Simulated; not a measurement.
# The cluster Be3Te2+ (doublet): trial inputs and their diagnosis

Aim: try 2 inputs for the cluster Be3Te2+ (doublet) as typed, read how each ends, and find what has to change.

Program: an electronic-structure code, Gaussian basis. Level of theory: the settings change from run to run. These are calculated values, not measurements.

2 further runs of the same task are left out: 2 set aside as unsound or not needed.

### Step 1. The relaxed structure

An earlier PBE-D4/def2-SVP relaxation fixed the geometry. Te takes a core potential in def2 sets; no spin-orbit term is included.

5 atoms, charge 1, spin multiplicity 2.

Atoms are counted from 1 here; the program's logs count them from 0.

Bond lengths: Be1–Te4 2.362 Å, Be1–Te5 2.362 Å, Be2–Te4 2.362 Å, Be2–Te5 2.362 Å, Be3–Te4 2.362 Å, Be3–Te5 2.362 Å. Angles: Te4–Be1–Te5 111.0°, Te4–Be2–Te5 111.0°, Te4–Be3–Te5 111.0°, Be1–Te4–Be2 58.8°, Be1–Te4–Be3 58.8°, Be2–Te4–Be3 58.8°, Be1–Te5–Be2 58.8°, Be1–Te5–Be3 58.8°, Be2–Te5–Be3 58.8°.

### Step 2. Attempt 1

in.yaml reads:

```yaml
crystal:
  periodic: [false, false, false]
  atoms:
    - {symbol: Be, position_ang: [1.290151, 0.109032, -0.337501]}
    - {symbol: Be, position_ang: [-0.736245, -1.005410, -0.487296]}
    - {symbol: Be, position_ang: [-0.553834, 0.896319, 0.824740]}
    - {symbol: Te, position_ang: [0.792680, -0.801221, 1.527743]}
    - {symbol: Te, position_ang: [0.492680, -1.101221, 1.527743]}
basis:
  gaussian: {orbitals: def2-SVPD}
total_charge: 1
magnetization: {spin_polarized: true, initial_magnetization: 1}
hamiltonian: {xc: {name: PBE-QIDH}}
scf: {omitted_lower_state_checks: [starts]}
```

On the command line:

```console
> dft run in.yaml --threads 4 --pin off --events-out ev --progress --plain --max-ram 3916MiB
```

Log:

```text
Functional definition: PBE-QIDH
  name "PBE-QIDH"
  cite "Brémond, Sancho-García, Pérez-Jiménez & Adamo, J. Chem. Phys. 141, 031101 (2014) doi:10.1063/1.4890314"
  cite "Perdew, Burke & Ernzerhof, Phys. Rev. Lett. 77, 3865 (1996) doi:10.1103/PhysRevLett.77.3865"
  parameter a = 3^(-1/3)
  parameter c = 1/3
  exchange = (1 - a)*pbe_x + a*exact_x
  correlation = (1 - c)*pbe_c + c*(mp2_os + mp2_ss)
these checks for a lower state are left out or cut short: starts
1339 factors; integrals over basis functions are off by at most 9.7e-5 eV
mean field evaluation 1: about -8889.1894 eV, gradient 1.3e2 eV
mean field evaluation 2: about -8893.5318 eV, gradient 1.3e2 eV
mean field evaluation 4: about -8923.2013 eV, gradient 2.2e1 eV
mean field evaluation 8: about -8927.0355 eV, gradient 6.4e-1 eV
mean field evaluation 16: about -8927.0564 eV, gradient 9.6e-2 eV
a density is far from that of the atoms, so the factors are made again for it
1573 factors; integrals over basis functions are off by at most 3.4e-5 eV
mean field evaluation 32: about -8921.9512 eV, gradient 1.7e0 eV
mean field evaluation 64: about -8927.0586 eV, gradient 9.1e-2 eV
mean field -8927.07574793 eV, -328.0639827473 hartree, gradient 3.4e-6 eV, S^2 1.015586; 1 other end points of the search recorded, 0 dependent functions left out
8 core orbitals not correlated, not the lowest: weight in the atoms' cores, before any rotation towards them, 0.167 or more for the frozen orbitals, at most 0.167 for the correlated occupied ones
reference -8927.07576054 eV, -328.0639832107 hartree; 22, 21 occupied and 76, 77 virtual orbitals, 1573 factors
second order -8.42205224 eV of doubles, -0.00000000 eV of singles
Total energy: -8929.88311129 eV, -328.1671514477 hartree
Checks for a lower state left out: starts
```

It took 22 s on 4 threads of Arm Neoverse V2, shared host.

Diagnosis: The run converged, but a converged run isn't a right one. One atom was put on top of another. The shortest distance is 0.42 Å (Te4–Te5), against 2.32 Å in the relaxed molecule. Its energy is no property of the relaxed molecule. Fix: restore the atom's position.

### Step 3. Attempt 2

in.yaml reads:

```yaml
crystal:
  periodic: [false, false, false]
  atoms:
    - {symbol: Be, position_ang: [1.197308, 0.072926, -0.381129]}
    - {symbol: Be, position_ang: [-0.668092, -1.015720, -0.472347]}
    - {symbol: Be, position_ang: [-0.496205, 0.904565, 0.829161]}
    - {symbol: Te, position_ang: [-0.529497, 1.065913, -1.544370]}
    - {symbol: Te, position_ang: [0.450701, -1.046940, 1.577222]}
basis:
  gaussian: {orbitals: def2-mTZVP, final_grid: {core_spheres: 1, valence_spheres: 1, degree: 1}}
total_charge: 1
magnetization: {spin_polarized: true, initial_magnetization: 1}
hamiltonian: {xc: {name: r2SCAN}}
scf: {lower_state_search: off}
output: {forces: true}
```

Launched as before.

Log:

```text
Functional definition: r2SCAN
  name "r2SCAN"
  cite "Furness, Kaplan, Ning, Perdew & Sun, J. Phys. Chem. Lett. 11, 8208 (2020) doi:10.1021/acs.jpclett.0c02405"
  cite "Furness, Kaplan, Ning, Perdew & Sun, J. Phys. Chem. Lett. 11, 9248 (2020) doi:10.1021/acs.jpclett.0c03077"
  parent r2scan
  parameter k0 = 0.174
  parameter k1 = 0.065
  parameter a1 = 4.9479
  exchange = r2scan_x(k0 = k0, k1 = k1, a1 = a1)
  correlation = r2scan_c
these checks for a lower state are left out or cut short: stability, starts, cluster_reference, orbital_swaps, neighbouring_geometries, increment
1086 factors; their error is unknown
mean field evaluation 1: about -15787.1405 eV, gradient 1.9e1 eV
mean field evaluation 2: about -15786.8799 eV, gradient 2.2e1 eV
mean field evaluation 4: about -15790.2797 eV, gradient 2.8e0 eV
mean field evaluation 8: about -15790.3864 eV, gradient 2.8e-1 eV
mean field evaluation 16: about -15920.7770 eV, gradient 2.9e-1 eV
mean field evaluation 32: about -15948.3288 eV, gradient 2.0e1 eV
mean field -15980.72094029 eV, -587.2806624338 hartree, gradient 2.7e-6 eV, S^2 2.794241; 0 other end points of the search recorded, 0 dependent functions left out
the calculation of the forces begins
reference -15980.72102585 eV, -587.2806655781 hartree; 30, 29 occupied and 75, 76 virtual orbitals, 1086 factors
Total energy: -15980.72102585 eV, -587.2806655781 hartree
Atom 0 at     1.197308     0.072926    -0.381129 Å, force    -1.747016     2.784869     1.231866 eV/Å
Atom 1 at    -0.668092    -1.015720    -0.472347 Å, force     2.309191     3.806764     1.769416 eV/Å
Atom 2 at    -0.496205     0.904565     0.829161 Å, force     2.822936     0.547450     0.655782 eV/Å
Atom 3 at    -0.529497     1.065913    -1.544370 Å, force     4.872941   -16.954342    17.296284 eV/Å
Atom 4 at     0.450701    -1.046940     1.577222 Å, force    -8.258052     9.815258   -20.953348 eV/Å
Dipole moment:    -0.094131    -0.365574    -0.189561 e Å
Checks for a lower state left out: stability, starts, cluster_reference, orbital_swaps, neighbouring_geometries, increment
```

Wall time 2.9 s (4 threads of Arm Neoverse V2, shared host).

**Diagnosis.** The run converged, but a converged run isn't a right one. The integration grid is far too coarse. Its coordinates are also moved off the relaxed structure. Its energy carries the error of the grid. To mend it, drop final_grid and take the default grid.

### Step 4. How the tries ended

```csv
attempt,level,ended,cause,time
1,PBE-QIDH/def2-SVPD,converged,one atom was put on top of another,22 s
2,r2SCAN/def2-mTZVP,converged,the integration grid is far too coarse,2.9 s
```

**Reading.** 2 converged. The dangerous case is the input that converges on a wrong geometry, charge, spin, basis or grid: often only a look at the input shows it.
